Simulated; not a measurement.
**Molecular dynamics of NaTi$_{2}$P$_{4}$O$_{14}$**

Input:

```yaml
crystal:
  lattice:
    - [4.963603, 0.0, 0.0]
    - [-1.940387, 6.889622, 0.0]
    - [-0.542436, -0.27709, 8.169995]
  atoms:
    - { symbol: Na, position: [0.9356957, 0.9927918, 0.0089091] }
    - { symbol: Ti, position: [0.4981005, 0.4971434, 0.9997057] }
    - { symbol: Ti, position: [0.0002009, 0.9998284, 0.5008183] }
    - { symbol: P, position: [0.010229, 0.6256872, 0.7563181] }
    - { symbol: P, position: [0.9894011, 0.3752285, 0.2443908] }
    - { symbol: P, position: [0.6223595, 0.236659, 0.6979313] }
    - { symbol: P, position: [0.3785802, 0.7644351, 0.3016254] }
    - { symbol: O, position: [0.2682092, 0.5550099, 0.8104036] }
    - { symbol: O, position: [0.7312211, 0.4456713, 0.1905366] }
    - { symbol: O, position: [0.7947408, 0.4530571, 0.6435522] }
    - { symbol: O, position: [0.2067642, 0.5474057, 0.3557213] }
    - { symbol: O, position: [0.8186701, 0.1015342, 0.6915986] }
    - { symbol: O, position: [0.1796741, 0.8975167, 0.308419] }
    - { symbol: O, position: [0.8532532, 0.668119, 0.9050225] }
    - { symbol: O, position: [0.1429485, 0.3308378, 0.0946184] }
    - { symbol: O, position: [0.3673481, 0.1803277, 0.5718618] }
    - { symbol: O, position: [0.6324057, 0.8211608, 0.428609] }
    - { symbol: O, position: [0.0894717, 0.8012734, 0.6471019] }
    - { symbol: O, position: [0.9099834, 0.1980088, 0.351956] }
    - { symbol: O, position: [0.5418913, 0.2561026, 0.8764766] }
    - { symbol: O, position: [0.4651517, 0.7453013, 0.1242236] }
basis:
  ecutwfc: 420.0
kpoints:
  mp_grid: { grid: [2, 1, 1] }
hamiltonian:
  xc: pbe
scf:
  occupations: { method: fermi_dirac, width: 0.05 }
  lower_state_search: "off"
md:
  timestep: 1
  n_steps: 130
  ensemble: nvt_nose_hoover
  temperature: 900.0
  initial_velocities: maxwell_boltzmann
  seed: 537353
  nose_hoover: { tau: 200.0, chain_length: 3 }
```

Launched with:

```bash
$ dft run input.yaml --threads 1 --pin off --max-ram 3072MiB --backend cpu --events-out ev --progress --plain --runs-dir out
```

It starts from an unrelaxed structure (largest force component 0.39 eV/Å).

Output, in part (step lines):

```
md step     0: t =     0.00 fs  T =   900.0 K  F+E_penalty+E_count = -17468.90750538 eV  E_kin = 2.326680 eV  conserved = -17466.58082539 eV  (12 SCF iters)
md step     1: t =     1.00 fs  T =   884.9 K  F+E_penalty+E_count = -17468.86810727 eV  E_kin = 2.287749 eV  conserved = -17466.58035830 eV  (11 SCF iters)
md step     2: t =     2.00 fs  T =   849.9 K  F+E_penalty+E_count = -17468.77686940 eV  E_kin = 2.197246 eV  conserved = -17466.57962620 eV  (11 SCF iters)
md step     3: t =     3.00 fs  T =   799.1 K  F+E_penalty+E_count = -17468.64458864 eV  E_kin = 2.065868 eV  conserved = -17466.57873196 eV  (11 SCF iters)
md step     4: t =     4.00 fs  T =   737.7 K  F+E_penalty+E_count = -17468.48481289 eV  E_kin = 1.907070 eV  conserved = -17466.57777340 eV  (11 SCF iters)
md step     5: t =     5.00 fs  T =   671.3 K  F+E_penalty+E_count = -17468.31227809 eV  E_kin = 1.735499 eV  conserved = -17466.57684286 eV  (4 SCF iters)
md step     6: t =     6.00 fs  T =   605.6 K  F+E_penalty+E_count = -17468.14142823 eV  E_kin = 1.565521 eV  conserved = -17466.57602307 eV  (3 SCF iters)
md step     7: t =     7.00 fs  T =   545.4 K  F+E_penalty+E_count = -17467.98507816 eV  E_kin = 1.409883 eV  conserved = -17466.57538133 eV  (3 SCF iters)
[... lines left out ...]
md step   130: t =   130.00 fs  T =   631.0 K  F+E_penalty+E_count = -17467.95122404 eV  E_kin = 1.631322 eV  conserved = -17466.57766922 eV  (12 SCF iters)
```

The steps, from the saved trajectory:

```
time (fs)  T (K)  potential energy less start (eV)  conserved less start (meV/atom)
      0.0    900                             0.000                             0.00
      4.0    738                             0.423                             0.15
      8.0    495                             1.054                             0.28
     12.0    415                             1.259                             0.25
     16.0    462                             1.136                             0.14
     20.0    441                             1.192                             0.11
     24.0    322                             1.505                             0.26
     28.0    365                             1.395                             0.23
     32.0    502                             1.039                             0.04
     36.0    428                             1.237                             0.14
     40.0    280                             1.627                             0.29
     44.0    316                             1.536                             0.26
     48.0    498                             1.067                             0.12
     52.0    581                             0.859                             0.07
     56.0    496                             1.089                             0.23
     60.0    495                             1.098                             0.23
     64.0    581                             0.882                             0.07
     68.0    504                             1.093                             0.16
     72.0    371                             1.444                             0.27
     76.0    377                             1.435                             0.24
     80.0    480                             1.176                             0.16
     84.0    533                             1.051                             0.14
     88.0    508                             1.128                             0.20
     92.0    518                             1.113                             0.21
     96.0    567                             0.997                             0.14
    100.0    538                             1.088                             0.16
    104.0    445                             1.342                             0.24
    108.0    420                             1.418                             0.25
    112.0    493                             1.239                             0.20
    116.0    567                             1.063                             0.14
    120.0    554                             1.113                             0.21
    124.0    566                             1.098                             0.22
    128.0    624                             0.964                             0.15
```

All steps were run. The conserved energy stayed within 0.3 meV per atom of its start (net change 0.15 meV per atom), so the integration is sound. The mean temperature of the second half is 44 % below the set value. A run of 0.13 ps of so small a system gives no equilibrium averages. Limits of this set-up: coarse k mesh, odd electron count without spin.

Mean squared displacements from the first frame to the last, about the centre of mass: Na 0.38 Å², Ti 0.01 Å², P 0.01 Å², O 0.03 Å².

Last frame:

```xyz
21
Lattice="4.9636 0.0000 0.0000 -1.9404 6.8896 0.0000 -0.5424 -0.2771 8.1700" Properties=species:S:1:pos:R:3
Na 3.123 6.555 0.438
Ti 0.965 3.172 8.172
Ti -2.295 6.758 4.163
P -1.665 4.153 6.162
P 4.142 2.456 1.910
P 2.193 1.527 5.714
P 0.313 5.204 2.419
O -0.374 3.478 6.715
O 2.727 3.064 1.444
O 2.603 3.057 5.212
O -0.044 3.616 2.722
O 3.464 0.586 5.743
O -1.019 5.976 2.600
O 2.204 4.381 7.253
O 0.051 2.201 0.702
O 1.099 1.067 4.751
O 1.324 5.445 3.512
O -1.516 5.337 5.242
O 3.926 1.152 2.638
O 1.739 1.732 7.157
O 0.808 5.317 1.012
```

Time of the run: 5.7 min on 1 thread of Intel(R) Xeon(R) Platinum 8488C (Sapphire Rapids) (shared host), peak memory 0.7 GiB.
